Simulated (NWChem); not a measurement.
# B3LYP/6-31G(d) (spherical functions) run of C2H3Br (vinyl bromide)

Aim: energy and gradient of C2H3Br (vinyl bromide). 

Program for the calculation: NWChem 7.3.0.

2 further runs of the same task are left out: 1 that didn't finish, 1 set aside as unsound or not needed. Runs told in other sessions of the task aren't counted.

**The experiment to reproduce.**

From NIST CCCBDB, for the gas: dipole moment 1.42 D.

The results are compared with them further down.

## Step 1: Starting point

C2H3Br: 6 atoms, total charge 0, spin state singlet. SMILES: `C=CBr`. The shape is that of a PBE0-D4/def2-TZVP optimisation.

Bond lengths: C1–C2 1.319 Å, C2–Br3 1.881 Å, C1–H4 1.083 Å, C1–H5 1.084 Å, C2–H6 1.082 Å. Angles: C1–C2–Br3 123.4°, C1–C2–H6 124.1°, Br3–C2–H6 112.6°, C2–C1–H4 122.5°, C2–C1–H5 119.4°, H4–C1–H5 118.1°.

## Step 2: Energy and forces at B3LYP/6-31G(d) (spherical functions)

Input file work.nw:

```
start work
memory 2200 mb
geometry units angstroms noautosym nocenter noautoz
 C       -0.550460       0.207600      -0.473000
 C        0.418150       0.025740       0.403150
 Br       1.201850      -1.649360       0.746820
 H       -0.963860      -0.603240      -1.059290
 H       -0.955390       1.202650      -0.619610
 H        0.849720       0.816610       1.001930
end
basis spherical bse
 * library 6-31G*
end
dft
 xc b3lyp
 grid xfine
 convergence energy 1e-08
 iterations 100
 mulliken
end
task dft gradient
```

On the command line:

```sh
nwchem work.nw > work.out
```

The program printed:

```text
[...]
          Wavefunction type:  closed shell.
          No. of atoms     :     6
          No. of electrons :    50
[...]
          Charge           :     0
          Spin multiplicity:     1
[...]
          AO basis - number of functions:    66
[...]
              XC Information
              --------------
                         B3LYP Method XC Potential
                     Hartree-Fock (Exact) Exchange  0.200
                        Slater Exchange Functional  0.800 local
                    Becke 1988 Exchange Functional  0.720 non-local
              Lee-Yang-Parr Correlation Functional  0.810
                  VWN I RPA Correlation Functional  0.190 local
[...]
 d= 0,ls=0.0,diis     1  -2651.8170592171 -2.80D+03  1.09D-02  3.66D-01     3.8
[...]
 d= 0,ls=0.0,diis     8  -2651.8598019717 -5.78D-09  3.21D-06  7.86D-08    23.3
         Total DFT energy =    -2651.859801971662
      One electron energy =    -3974.504442013516
           Coulomb energy =     1280.746450188562
    Exchange-Corr. energy =     -103.288591610337
 Nuclear repulsion energy =      145.186781463629
[...]
      Total Density - Mulliken Population Analysis
     ---------------------------------------------
    Atom       Charge   Shell Charges
 -----------   ------   -------------------------------------------------------
    1 C    6     6.30   2.00  0.69  2.07  0.56  0.96  0.03
    2 C    6     6.16   2.00  0.70  2.00  0.55  0.88  0.04
    3 Br  35    35.06   2.00  2.00  6.00  2.00  5.99  1.64  3.80  0.32  1.27  6.95  2.92  0.18
    4 H    1     0.83   0.53  0.30
    5 H    1     0.84   0.53  0.31
    6 H    1     0.81   0.53  0.29
[...]
  wavefunction    = closed shell
                         DFT ENERGY GRADIENTS
    atom               coordinates                        gradient
                 x          y          z           x          y          z
   1 C      -1.040219   0.392307  -0.893840    0.006477  -0.001383   0.005818
   2 C       0.790189   0.048642   0.761843   -0.003033  -0.007107  -0.004579
   3 Br      2.271167  -3.116838   1.411285   -0.005295   0.010544  -0.002508
   4 H      -1.821431  -1.139958  -2.001768    0.001267   0.000711   0.001373
   5 H      -1.805425   2.272679  -1.170893    0.001228  -0.001530   0.000800
   6 H       1.605738   1.543169   1.893373   -0.000643  -0.001235  -0.000905
[...]
```

It took 31 s on 1 thread of Intel Xeon Platinum 8259CL at 2.50GHz (Skylake/Cascade Lake), shared host; peak memory 0.13 GiB.

## Step 3: Results

Level: B3LYP/6-31G* (spherical functions).

| quantity | value |
| --- | --- |
| total energy | -2651.85980 Eh |
| dipole moment | 1.54 D |
| HOMO energy | -6.99 eV |
| LUMO energy | -0.06 eV |
| HOMO–LUMO gap | 6.93 eV |
| largest force on an atom | 0.620 eV/Å |

What this shows: The largest force is 0.62 eV/Å: the shape isn't a stationary point for this species at this level. The measured dipole moment is 1.42 D (NIST CCCBDB); the computed value is 0.12 D (8 %) too high.
